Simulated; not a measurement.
# TiO2: field gradients as cell or settings change, part 2 of 4

More tests of how the quadrupolar parameters of TiO2 respond to changes of cell, atoms or settings. The cell is an entry of the Crystallography Open Database (COD). Its positions were relaxed in an earlier run. Planned: z stretched by -3 %, ions relaxed; z stretched by -2 %, ions relaxed; z stretched by -1 %, ions relaxed; z stretched by +1 %, ions relaxed.

DFT, PBE, plane-wave PAW, default files, scalar-relativistic, frozen cores. Earlier steps stand in the parts before.

### 3 Z stretched by -2 %, ions relaxed

input.yaml

```yaml
crystal:
  lattice:
    - [5.145, 0.0, 0.0]
    - [0.0, 9.185, 0.0]
    - [0.0, 0.0, 5.33806]
  atoms:
    - { symbol: Ti, position: [0.1386016114, 0.1289863995, 0.9055767491] }
    - { symbol: Ti, position: [0.6386016114, 0.3710136005, 0.0944232509] }
    - { symbol: Ti, position: [0.8613983886, 0.6289863995, 0.5944232509] }
    - { symbol: Ti, position: [0.3613983886, 0.8710136005, 0.4055767491] }
    - { symbol: Ti, position: [0.8613983886, 0.8710136005, 0.0944232509] }
    - { symbol: Ti, position: [0.3613983886, 0.6289863995, 0.9055767491] }
    - { symbol: Ti, position: [0.1386016114, 0.3710136005, 0.4055767491] }
    - { symbol: Ti, position: [0.6386016114, 0.1289863995, 0.5944232509] }
    - { symbol: O, position: [0.4646122033, 0.2298869778, 0.8912570825] }
    - { symbol: O, position: [0.9646122033, 0.2701130222, 0.1087429175] }
    - { symbol: O, position: [0.5353877967, 0.7298869778, 0.6087429175] }
    - { symbol: O, position: [0.0353877967, 0.7701130222, 0.3912570825] }
    - { symbol: O, position: [0.5353877967, 0.7701130222, 0.1087429175] }
    - { symbol: O, position: [0.0353877967, 0.7298869778, 0.8912570825] }
    - { symbol: O, position: [0.4646122033, 0.2701130222, 0.3912570825] }
    - { symbol: O, position: [0.9646122033, 0.2298869778, 0.6087429175] }
    - { symbol: O, position: [0.8160539177, 0.0097705752, 0.8506325943] }
    - { symbol: O, position: [0.3160539177, 0.4902294248, 0.1493674057] }
    - { symbol: O, position: [0.1839460823, 0.5097705752, 0.6493674057] }
    - { symbol: O, position: [0.6839460823, 0.9902294248, 0.3506325943] }
    - { symbol: O, position: [0.1839460823, 0.9902294248, 0.1493674057] }
    - { symbol: O, position: [0.6839460823, 0.5097705752, 0.8506325943] }
    - { symbol: O, position: [0.8160539177, 0.4902294248, 0.3506325943] }
    - { symbol: O, position: [0.3160539177, 0.0097705752, 0.6493674057] }
kpoints:
  mp_grid: { grid: [5, 3, 5] }
scf:
  occupations: { method: fermi_dirac, width: 0.02 }
hamiltonian:
  xc: pbe
  pseudopotentials: { kind: paw, frozen_core: stored }
output:
  forces: true
  stress: true
  populations: true
  efg: { quadrupole_moments_barn: { Ti: 0.247, O: -0.02558 } }
relax:
  f_tol: 0.02
  max_steps: 60
```

On the command line:

```console
$ dft run input.yaml --threads 4 --pin off --max-ram 8192MiB --backend cpu --events-out ev --progress --plain --runs-dir out
```

Log:

```text
Warning: output.stress: scf.convergence.dr2_threshold = 1e-7 eV (the SCF's general default) is looser than the 2.4e-9 eV advised for a printed stress (1e-10 eV for each atom of the cell: 24). What an SCF threshold leaves in a stress goes as its square root, and in the free energy as the threshold itself, and one threshold admits the most on a small cell: of the crystals measured, under no hybrid functional and no lock of the moments, on runs that ended without the residual-converged pass, on stresses that held no estimate of that error, the worst erred by over 100 MPa in a component at 1e-7 eV an atom and by under 5 at 1e-10. Every solve of this run answers to scf.convergence.dr2_threshold, and the tensor of one is reported: a single SCF on the reported geometry and on this run's grids (its basis.xc_grid and basis.ecutrho_ratio typed), with scf.convergence.dr2_threshold at 2.4e-9 eV or tighter, prints it and tightens no other solve. Else set scf.convergence.dr2_threshold to 2.4e-9 eV or tighter. The threshold is an SCF's pass mark: one that does not reach it within its budget of iterations ends unconverged, or closes short of it on a stop that the run arms, and scf.convergence.dr2_threshold's page says what that costs each kind of run
Warning: RAYON_NUM_THREADS=4 ignored (pool sized by the plan → 4); use --threads N
[... 9 set-up lines as earlier in the session ...]
Crystal: 24 atoms, lattice volume = 252.260 Å³
Basis set: ecut = 420 eV, 4947 PW (Γ), exchange–correlation on 72×128×72 points (8 copies of the dense FFT grid, shifted against one another)
Bands: 120, of which v1, the nominal top of the filled ones, is band 96 counted from 1 (95 counted from 0)
[... 2 set-up lines as earlier in the session ...]
k-points: 18 of 75
[... 8 set-up lines as earlier in the session ...]
SCF iter   1: F=—  HF=-29109.269121 eV  |F-HF|=—  |Δ(HF+E_count)|=         —  Δρ=3.64e-3  dr2=1.01e-2  ethr=1.77e-3  ⟨swp⟩=5.0  Hψ=7954  notcnv=0  defer=52
preconditioner: auto → Resta (q_TF=auto, 2.607 Å⁻¹)  ε∞=8.4  [insulator: Δε(μ)=2.423 eV  Ē_g=9.737 eV  σ=0.020 eV  W_gap=1.00  n_scr=66 (ndim 8)  ℏωp=26.5 eV  f_vac=0.037  D(μ)=0.00/eV (n_scr^D=0)  ε∞_Penn≈8.4]
SCF iter   2: F=—  HF=-29109.272427 eV  |F-HF|=—  |Δ(HF+E_count)|=   3.31e-3  Δρ=1.91e-3  dr2=2.69e-3  ethr=5.25e-6  ⟨swp⟩=2.7  Hψ=3944  notcnv=0  defer=115
SCF iter   3: F=—  HF=-29109.274822 eV  |F-HF|=—  |Δ(HF+E_count)|=   2.40e-3  Δρ=9.30e-4  dr2=1.83e-3  ethr=1.40e-6  ⟨swp⟩=2.0  Hψ=3176  notcnv=0  defer=115
SCF iter   4: F=—  HF=-29109.274733 eV  |F-HF|=—  |Δ(HF+E_count)|=   8.94e-5  Δρ=1.66e-4  dr2=5.14e-5  ethr=9.51e-7  ⟨swp⟩=2.0  Hψ=2740  notcnv=0  defer=115
SCF iter   5: F=—  HF=-29109.274762 eV  |F-HF|=—  |Δ(HF+E_count)|=   2.86e-5  Δρ=1.00e-4  dr2=1.99e-5  ethr=2.68e-8  ⟨swp⟩=2.0  Hψ=3028  notcnv=0  defer=115
SCF iter   6: F=-29109.274769 eV  HF=-29109.274768 eV  |F-HF|=7.43e-7  |Δ(HF+E_count)|=   6.66e-6  Δρ=2.44e-5  dr2=1.43e-6  ethr=5.21e-9  ⟨swp⟩=4.0  Hψ=6634  notcnv=0
SCF 1 converged in 6 iterations: F = -29109.274769 eV  dr2 = 1.43e-6
relax step   1: F+E_penalty+E_count = -29109.27476902 eV  Δ(F+E_penalty+E_count) = +0.000e0 eV  max|allowed force component| = 1.569e-1 eV/Å  Δτ_max = 0.0000 Å  (6 SCF iters, dr2 threshold 1.00e-5 eV, accepted)
Initial density: handed on by an earlier stage of this run
Initial wavefunctions: those handed on with the density
iter 1 solved again at ethr=3.60e-7 eV; its pass at ethr=3.10e-3 eV (dr2=6.92e-4 eV) is discarded
SCF iter   1: F=—  HF=-29109.281289 eV  |F-HF|=—  |Δ(HF+E_count)|=         —  Δρ=7.83e-4  dr2=7.24e-4  ethr=3.60e-7  ⟨swp⟩=2.0  Hψ=5972  notcnv=0  defer=286
preconditioner: auto → Resta (q_TF=auto, 2.607 Å⁻¹)  ε∞=8.4  [insulator: Δε(μ)=2.421 eV  Ē_g=9.737 eV  σ=0.020 eV  W_gap=1.00  n_scr=66 (ndim 8)  ℏωp=26.5 eV  f_vac=0.039  D(μ)=0.00/eV (n_scr^D=0)  ε∞_Penn≈8.4]
SCF iter   2: F=—  HF=-29109.281300 eV  |F-HF|=—  |Δ(HF+E_count)|=   1.11e-5  Δρ=4.33e-4  dr2=2.65e-4  ethr=3.60e-7  ⟨swp⟩=2.2  Hψ=2993  notcnv=0  defer=286
SCF iter   3: F=—  HF=-29109.281312 eV  |F-HF|=—  |Δ(HF+E_count)|=   1.19e-5  Δρ=2.46e-4  dr2=1.23e-4  ethr=1.38e-7  ⟨swp⟩=2.0  Hψ=2787  notcnv=0  defer=286
SCF iter   4: F=—  HF=-29109.281292 eV  |F-HF|=—  |Δ(HF+E_count)|=   2.01e-5  Δρ=4.71e-5  dr2=4.43e-6  ethr=6.39e-8  ⟨swp⟩=2.0  Hψ=2900  notcnv=0  defer=286
SCF iter   5: F=—  HF=-29109.281293 eV  |F-HF|=—  |Δ(HF+E_count)|=   1.05e-6  Δρ=3.30e-5  dr2=2.62e-6  ethr=8.02e-10  ⟨swp⟩=4.0  Hψ=6840  notcnv=0
SCF iter   6: F=-29109.281293 eV  HF=-29109.281293 eV  |F-HF|=5.87e-8  |Δ(HF+E_count)|=   2.07e-7  Δρ=8.28e-6  dr2=1.63e-7  ethr=8.02e-10  ⟨swp⟩=2.9  Hψ=6701  notcnv=0
SCF 2 converged in 6 iterations: F = -29109.281293 eV  dr2 = 1.63e-7
relax step   2: F+E_penalty+E_count = -29109.28129285 eV  Δ(F+E_penalty+E_count) = -6.524e-3 eV  max|allowed force component| = 7.935e-2 eV/Å  Δτ_max = 0.0064 Å  (6 SCF iters, dr2 threshold 1.54e-6 eV, accepted)
SCF iter   1: F=—  HF=-29109.284647 eV  |F-HF|=—  |Δ(HF+E_count)|=         —  Δρ=7.37e-4  dr2=9.32e-4  ethr=3.41e-6  ⟨swp⟩=2.0  Hψ=3945  notcnv=0  defer=287
preconditioner: auto → Resta (q_TF=auto, 2.607 Å⁻¹)  ε∞=8.4  [insulator: Δε(μ)=2.401 eV  Ē_g=9.731 eV  σ=0.020 eV  W_gap=1.00  n_scr=66 (ndim 8)  ℏωp=26.5 eV  f_vac=0.039  D(μ)=0.00/eV (n_scr^D=0)  ε∞_Penn≈8.4]
SCF iter   2: F=—  HF=-29109.284498 eV  |F-HF|=—  |Δ(HF+E_count)|=   1.49e-4  Δρ=4.06e-4  dr2=3.26e-4  ethr=4.85e-7  ⟨swp⟩=1.0  Hψ=2484  notcnv=0  defer=287
SCF iter   3: F=—  HF=-29109.284455 eV  |F-HF|=—  |Δ(HF+E_count)|=   4.29e-5  Δρ=2.29e-4  dr2=1.04e-4  ethr=1.70e-7  ⟨swp⟩=2.0  Hψ=2937  notcnv=0  defer=287
SCF iter   4: F=—  HF=-29109.284431 eV  |F-HF|=—  |Δ(HF+E_count)|=   2.37e-5  Δρ=5.05e-5  dr2=4.80e-6  ethr=5.41e-8  ⟨swp⟩=2.0  Hψ=2885  notcnv=0  defer=287
SCF iter   5: F=—  HF=-29109.284853 eV  |F-HF|=—  |Δ(HF+E_count)|=   4.21e-4  Δρ=1.93e-5  dr2=9.43e-7  ethr=2.50e-9  ⟨swp⟩=2.0  Hψ=3025  notcnv=0  defer=287
SCF iter   6: F=—  HF=-29109.284853 eV  |F-HF|=—  |Δ(HF+E_count)|=   6.81e-8  Δρ=1.43e-5  dr2=4.67e-7  ethr=4.91e-10  ⟨swp⟩=2.0  Hψ=3025  notcnv=0  defer=287
SCF iter   7: F=-29109.284853 eV  HF=-29109.284853 eV  |F-HF|=1.17e-9  |Δ(HF+E_count)|=   4.58e-8  Δρ=3.69e-6  dr2=3.84e-8  ethr=5.21e-11  ⟨swp⟩=2.9  Hψ=6935  notcnv=0
SCF 3 converged in 7 iterations: F = -29109.284853 eV  dr2 = 3.84e-8
relax step   3: F+E_penalty+E_count = -29109.28485272 eV  Δ(F+E_penalty+E_count) = -3.560e-3 eV  max|allowed force component| = 5.063e-2 eV/Å  Δτ_max = 0.0067 Å  (7 SCF iters, accepted)
SCF iter   1: F=—  HF=-29109.288337 eV  |F-HF|=—  |Δ(HF+E_count)|=         —  Δρ=1.56e-3  dr2=3.87e-3  ethr=1.16e-5  ⟨swp⟩=2.4  Hψ=4232  notcnv=0  defer=285
preconditioner: auto → Resta (q_TF=auto, 2.607 Å⁻¹)  ε∞=8.4  [insulator: Δε(μ)=2.368 eV  Ē_g=9.725 eV  σ=0.020 eV  W_gap=1.00  n_scr=66 (ndim 8)  ℏωp=26.5 eV  f_vac=0.039  D(μ)=0.00/eV (n_scr^D=0)  ε∞_Penn≈8.4]
SCF iter   2: F=—  HF=-29109.287586 eV  |F-HF|=—  |Δ(HF+E_count)|=   7.51e-4  Δρ=8.29e-4  dr2=1.13e-3  ethr=2.01e-6  ⟨swp⟩=1.1  Hψ=2490  notcnv=0  defer=282
SCF iter   3: F=—  HF=-29109.287422 eV  |F-HF|=—  |Δ(HF+E_count)|=   1.65e-4  Δρ=5.35e-4  dr2=6.69e-4  ethr=5.89e-7  ⟨swp⟩=2.0  Hψ=3024  notcnv=0  defer=282
SCF iter   4: F=—  HF=-29109.287302 eV  |F-HF|=—  |Δ(HF+E_count)|=   1.20e-4  Δρ=1.00e-4  dr2=1.67e-5  ethr=3.49e-7  ⟨swp⟩=2.0  Hψ=2741  notcnv=0  defer=282
SCF iter   5: F=—  HF=-29109.287680 eV  |F-HF|=—  |Δ(HF+E_count)|=   3.79e-4  Δρ=5.59e-5  dr2=6.57e-6  ethr=8.70e-9  ⟨swp⟩=2.0  Hψ=3029  notcnv=0  defer=282
SCF iter   6: F=-29109.287680 eV  HF=-29109.287680 eV  |F-HF|=1.56e-7  |Δ(HF+E_count)|=   3.43e-7  Δρ=1.19e-5  dr2=2.37e-7  ethr=3.41e-10  ⟨swp⟩=3.0  Hψ=7799  notcnv=0
SCF 4 converged in 6 iterations: F = -29109.287680 eV  dr2 = 2.37e-7
relax step   4: F+E_penalty+E_count = -29109.28768013 eV  Δ(F+E_penalty+E_count) = -2.827e-3 eV  max|allowed force component| = 1.386e-2 eV/Å  Δτ_max = 0.0095 Å  (6 SCF iters, dr2 threshold 6.55e-7 eV, accepted)
iter 1 solved again at ethr=1.20e-10 eV; its pass at ethr=3.10e-3 eV (dr2=2.30e-7 eV) is discarded
SCF iter   1: F=—  HF=-29109.287622 eV  |F-HF|=—  |Δ(HF+E_count)|=         —  Δρ=1.19e-5  dr2=2.29e-7  ethr=1.20e-10  ⟨swp⟩=1.0  Hψ=5112  notcnv=0  defer=282
preconditioner: auto → Resta (q_TF=auto, 2.607 Å⁻¹)  ε∞=8.4  [insulator: Δε(μ)=2.364 eV  Ē_g=9.721 eV  σ=0.020 eV  W_gap=1.00  n_scr=66 (ndim 8)  ℏωp=26.5 eV  f_vac=0.039  D(μ)=0.00/eV (n_scr^D=0)  ε∞_Penn≈8.4]
SCF iter   2: F=—  HF=-29109.287680 eV  |F-HF|=—  |Δ(HF+E_count)|=   5.82e-5  Δρ=7.39e-6  dr2=1.03e-7  ethr=1.20e-10  ⟨swp⟩=2.0  Hψ=3462  notcnv=0  defer=282
SCF iter   3: F=-29109.287680 eV  HF=-29109.287680 eV  |F-HF|=1.75e-8  |Δ(HF+E_count)|=   9.58e-8  Δρ=4.21e-6  dr2=4.07e-8  ethr=5.21e-11  ⟨swp⟩=4.0  Hψ=5839  notcnv=0
SCF 5 converged in 3 iterations: F = -29109.287680 eV  dr2 = 4.07e-8
relax step   5: F+E_penalty+E_count = -29109.28768016 eV  Δ(F+E_penalty+E_count) = -2.817e-8 eV  max|allowed force component| = 1.385e-2 eV/Å  Δτ_max = 0.0000 Å  (3 SCF iters, accepted)
NSCF: frozen V_eff on 18 k-points
the band table was solved once a step of the walk had ended and its energy, with any forces and stress, was formed, with the checks that follow a solve (9542 applications of the Hamiltonian). They found nothing against the state; the energy, forces and stress were not computed again (output.eigenvalues in the input reference)
SCF converged after 3 iterations
Free energy (F): -29109.287680 eV
Harris-Foulkes:  -29109.287680 eV  (|F-HF|=1.75e-8)
Internal energy: -29109.287680 eV  (E = F + TS)
E sigma→0 (E₀):  -29109.287680 eV
Fermi energy:    9.772552 eV
--- Per-component energies (eV) ---
  E_band       = -1599.082154
  E_kinetic    = 5002.382312
  E_local      = -12839.584631  (includes V_loc(G=0)·N_el)
  E_nonlocal   = 787.795289
  E_hartree    = 4928.873334
  E_xc         = -1974.076239
  E_vxc        = -2500.411528  (∫ρ·V_xc dr)
  E_paw        = -10890.916207  (= ΣΔE_a)
  E_vpaw       = -1907.051909  (= ΣTr[D̂ρ^β])
  E_aug_tail   = 0.040418  (compensation charges beyond the density's cutoff)
  E_ewald      = -14123.801956
  E_smearing   = -0.000000  (= −TS)
  E_closure    = 0.000000  (closes the sum)
  Σ components = -29109.287680   (vs F -29109.287680, Δ=0.00e0)
--- Forces (eV/Å), atoms counted from 1 ---
  atom   1  Ti     0.00993201    -0.00496924    -0.01261144
  atom   2  Ti     0.00993201     0.00496924     0.01261144
  atom   3  Ti    -0.00993201    -0.00496924     0.01261144
  atom   4  Ti    -0.00993201     0.00496924    -0.01261144
  atom   5  Ti    -0.00993201     0.00496924     0.01261144
  atom   6  Ti    -0.00993201    -0.00496924    -0.01261144
  atom   7  Ti     0.00993201     0.00496924    -0.01261144
  atom   8  Ti     0.00993201    -0.00496924     0.01261144
  atom   9  O     -0.01279788    -0.01385028     0.00003063
  atom  10  O     -0.01279788     0.01385028    -0.00003063
  atom  11  O      0.01279788    -0.01385028    -0.00003063
  atom  12  O      0.01279788     0.01385028     0.00003063
  atom  13  O      0.01279788     0.01385028    -0.00003063
  atom  14  O      0.01279788    -0.01385028     0.00003063
  atom  15  O     -0.01279788     0.01385028     0.00003063
  atom  16  O     -0.01279788    -0.01385028    -0.00003063
  atom  17  O      0.00049838     0.01019329    -0.00235707
  atom  18  O      0.00049838    -0.01019329     0.00235707
  atom  19  O     -0.00049838     0.01019329     0.00235707
  atom  20  O     -0.00049838    -0.01019329    -0.00235707
  atom  21  O     -0.00049838    -0.01019329     0.00235707
  atom  22  O     -0.00049838     0.01019329    -0.00235707
  atom  23  O      0.00049838    -0.01019329    -0.00235707
  atom  24  O      0.00049838     0.01019329     0.00235707
  max |Σ_I F_I| component: 4.34e-18 eV/Å
--- Stress (GPa, compression-positive) ---
        7.510049       0.000000       0.000000
        0.000000       8.509182       0.000000
        0.000000       0.000000      11.811909
  P = ⅓ Tr σ = 9.2770 GPa (92.770 kbar)
--- PAW observables at the nuclei: V_zz in 10²¹ V/m², potentials from the cell's mean, atoms counted from 1 ---
  atom   1  Ti V_zz =    +2.255858   η = 0.4218   by run symmetry: allowed   C_q = +13.4730 MHz
            electrostatic potential = -2527.113465 V   contact ρ = none
  atom   2  Ti V_zz =    +2.255858   η = 0.4218   by run symmetry: allowed   C_q = +13.4730 MHz
            electrostatic potential = -2527.113465 V   contact ρ = none
  atom   3  Ti V_zz =    +2.255858   η = 0.4218   by run symmetry: allowed   C_q = +13.4730 MHz
            electrostatic potential = -2527.113465 V   contact ρ = none
  atom   4  Ti V_zz =    +2.255858   η = 0.4218   by run symmetry: allowed   C_q = +13.4730 MHz
            electrostatic potential = -2527.113465 V   contact ρ = none
  atom   5  Ti V_zz =    +2.255858   η = 0.4218   by run symmetry: allowed   C_q = +13.4730 MHz
            electrostatic potential = -2527.113465 V   contact ρ = none
  atom   6  Ti V_zz =    +2.255858   η = 0.4218   by run symmetry: allowed   C_q = +13.4730 MHz
            electrostatic potential = -2527.113465 V   contact ρ = none
  atom   7  Ti V_zz =    +2.255858   η = 0.4218   by run symmetry: allowed   C_q = +13.4730 MHz
            electrostatic potential = -2527.113465 V   contact ρ = none
  atom   8  Ti V_zz =    +2.255858   η = 0.4218   by run symmetry: allowed   C_q = +13.4730 MHz
            electrostatic potential = -2527.113465 V   contact ρ = none
  atom   9  O  V_zz =    -2.446307   η = 0.7384   by run symmetry: allowed   C_q = +1.5131 MHz
            electrostatic potential = -624.569943 V   contact ρ = none
  atom  10  O  V_zz =    -2.446307   η = 0.7384   by run symmetry: allowed   C_q = +1.5131 MHz
            electrostatic potential = -624.569943 V   contact ρ = none
  atom  11  O  V_zz =    -2.446307   η = 0.7384   by run symmetry: allowed   C_q = +1.5131 MHz
            electrostatic potential = -624.569943 V   contact ρ = none
  atom  12  O  V_zz =    -2.446307   η = 0.7384   by run symmetry: allowed   C_q = +1.5131 MHz
            electrostatic potential = -624.569943 V   contact ρ = none
  atom  13  O  V_zz =    -2.446307   η = 0.7384   by run symmetry: allowed   C_q = +1.5131 MHz
            electrostatic potential = -624.569943 V   contact ρ = none
  atom  14  O  V_zz =    -2.446307   η = 0.7384   by run symmetry: allowed   C_q = +1.5131 MHz
            electrostatic potential = -624.569943 V   contact ρ = none
  atom  15  O  V_zz =    -2.446307   η = 0.7384   by run symmetry: allowed   C_q = +1.5131 MHz
            electrostatic potential = -624.569943 V   contact ρ = none
  atom  16  O  V_zz =    -2.446307   η = 0.7384   by run symmetry: allowed   C_q = +1.5131 MHz
            electrostatic potential = -624.569943 V   contact ρ = none
  atom  17  O  V_zz =    +1.938532   η = 0.9375   by run symmetry: allowed   C_q = -1.1990 MHz
            electrostatic potential = -624.586968 V   contact ρ = none
  atom  18  O  V_zz =    +1.938532   η = 0.9375   by run symmetry: allowed   C_q = -1.1990 MHz
            electrostatic potential = -624.586968 V   contact ρ = none
  atom  19  O  V_zz =    +1.938532   η = 0.9375   by run symmetry: allowed   C_q = -1.1990 MHz
            electrostatic potential = -624.586968 V   contact ρ = none
  atom  20  O  V_zz =    +1.938532   η = 0.9375   by run symmetry: allowed   C_q = -1.1990 MHz
            electrostatic potential = -624.586968 V   contact ρ = none
  atom  21  O  V_zz =    +1.938532   η = 0.9375   by run symmetry: allowed   C_q = -1.1990 MHz
            electrostatic potential = -624.586968 V   contact ρ = none
  atom  22  O  V_zz =    +1.938532   η = 0.9375   by run symmetry: allowed   C_q = -1.1990 MHz
            electrostatic potential = -624.586968 V   contact ρ = none
  atom  23  O  V_zz =    +1.938532   η = 0.9375   by run symmetry: allowed   C_q = -1.1990 MHz
            electrostatic potential = -624.586968 V   contact ρ = none
  atom  24  O  V_zz =    +1.938532   η = 0.9375   by run symmetry: allowed   C_q = -1.1990 MHz
            electrostatic potential = -624.586968 V   contact ρ = none
--- Band table (eV; the first three rows and the last of 18) ---
[... 4 lines left out ...]
--- Relaxed structure (5 steps of the walk, 5 accepted, 0 SCFs on fresh bases) ---
  F+E_penalty+E_count = -29109.28768016 eV   max|allowed force component| = 1.385e-2 eV/Å
  atoms:
    - { symbol: Ti, position: [0.13881296437242935, 0.1291145381256011, 0.9040620498404276] }
    - { symbol: Ti, position: [0.6388129643724293, 0.37088546187439886, 0.09593795015957238] }
    - { symbol: Ti, position: [0.8611870356275706, 0.6291145381256011, 0.5959379501595725] }
    - { symbol: Ti, position: [0.36118703562757065, 0.870885461874399, 0.40406204984042754] }
    - { symbol: Ti, position: [0.8611870356275706, 0.870885461874399, 0.09593795015957238] }
    - { symbol: Ti, position: [0.36118703562757065, 0.6291145381256011, 0.9040620498404276] }
    - { symbol: Ti, position: [0.13881296437242935, 0.37088546187439886, 0.40406204984042754] }
    - { symbol: Ti, position: [0.6388129643724293, 0.1291145381256011, 0.5959379501595725] }
    - { symbol: O, position: [0.4634589110436384, 0.23014588489166568, 0.8908904497808705] }
    - { symbol: O, position: [0.9634589110436381, 0.2698541151083344, 0.10910955021912946] }
    - { symbol: O, position: [0.5365410889563615, 0.7301458848916658, 0.6091095502191295] }
    - { symbol: O, position: [0.036541088956361635, 0.7698541151083343, 0.39089044978087045] }
    - { symbol: O, position: [0.5365410889563615, 0.7698541151083343, 0.10910955021912946] }
    - { symbol: O, position: [0.036541088956361635, 0.7301458848916658, 0.8908904497808705] }
    - { symbol: O, position: [0.4634589110436384, 0.2698541151083344, 0.39089044978087045] }
    - { symbol: O, position: [0.9634589110436381, 0.23014588489166568, 0.6091095502191295] }
    - { symbol: O, position: [0.8170987028398164, 0.008834057165668052, 0.8473244945396805] }
    - { symbol: O, position: [0.3170987028398163, 0.4911659428343321, 0.15267550546031972] }
    - { symbol: O, position: [0.18290129716018372, 0.508834057165668, 0.6526755054603196] }
    - { symbol: O, position: [0.6829012971601837, 0.9911659428343319, 0.3473244945396803] }
    - { symbol: O, position: [0.18290129716018372, 0.9911659428343319, 0.15267550546031972] }
    - { symbol: O, position: [0.6829012971601837, 0.508834057165668, 0.8473244945396805] }
    - { symbol: O, position: [0.8170987028398164, 0.4911659428343321, 0.3473244945396803] }
    - { symbol: O, position: [0.3170987028398163, 0.008834057165668052, 0.6526755054603196] }
--- Löwdin populations: 24 sites ---
  site symbol       q [e]
     0     Ti     10.6598
     1     Ti     10.6598
     2     Ti     10.6598
     3     Ti     10.6598
     4     Ti     10.6598
     5     Ti     10.6598
     6     Ti     10.6598
     7     Ti     10.6598
     8      O      6.6548
     9      O      6.6548
    10      O      6.6548
    11      O      6.6548
    12      O      6.6548
    13      O      6.6548
    14      O      6.6548
    15      O      6.6548
    16      O      6.6079
    17      O      6.6079
    18      O      6.6079
    19      O      6.6079
    20      O      6.6079
    21      O      6.6079
    22      O      6.6079
    23      O      6.6079
  spilling = 0.003230 (of n_electrons = 192.000000)
```

Wall time 28 s (4 threads of Intel Xeon Platinum 8488C (Sapphire Rapids), shared host); peak memory 1.2 GiB.

Step by step:

| step | energy change (eV) | largest force component (eV/Å) |
| --- | --- | --- |
| 1 | 0.0000 | 0.157 |
| 2 | -0.0065 | 0.079 |
| 3 | -0.0101 | 0.051 |
| 4 | -0.0129 | 0.014 |
| 5 | -0.0129 | 0.014 |

Atom 23 and its like (O) moved farthest, 0.020 Å; the mean move was 0.012 Å.

The run ends with gap on the mesh 2.36 eV, largest force 0.019 eV/Å, pressure 9.3 GPa.

Against step 2 (V_zz in 10²¹ V/m²):

| site | atoms | V_zz, step 2 | V_zz, step 3 | η, step 2 | η, step 3 |
| --- | --- | --- | --- | --- | --- |
| Ti | 1, 2, 3, … | 2.37 | 2.26 | 0.37 | 0.42 |
| O9 | 9, 10, 11, … | -2.42 | -2.45 | 0.71 | 0.74 |
| O17 | 17, 18, 19, … | 1.87 | 1.94 | 0.94 | 0.94 |

The sizes of the gradients above 0.15 moved by 4 % in the median, 5 % at the site that moves most (small gradients counted from 0.15; Ti, 2.37 to 2.26). With rigid cores the core electrons don't respond to the crystal's field.

(Continued in part 3 of 4.)
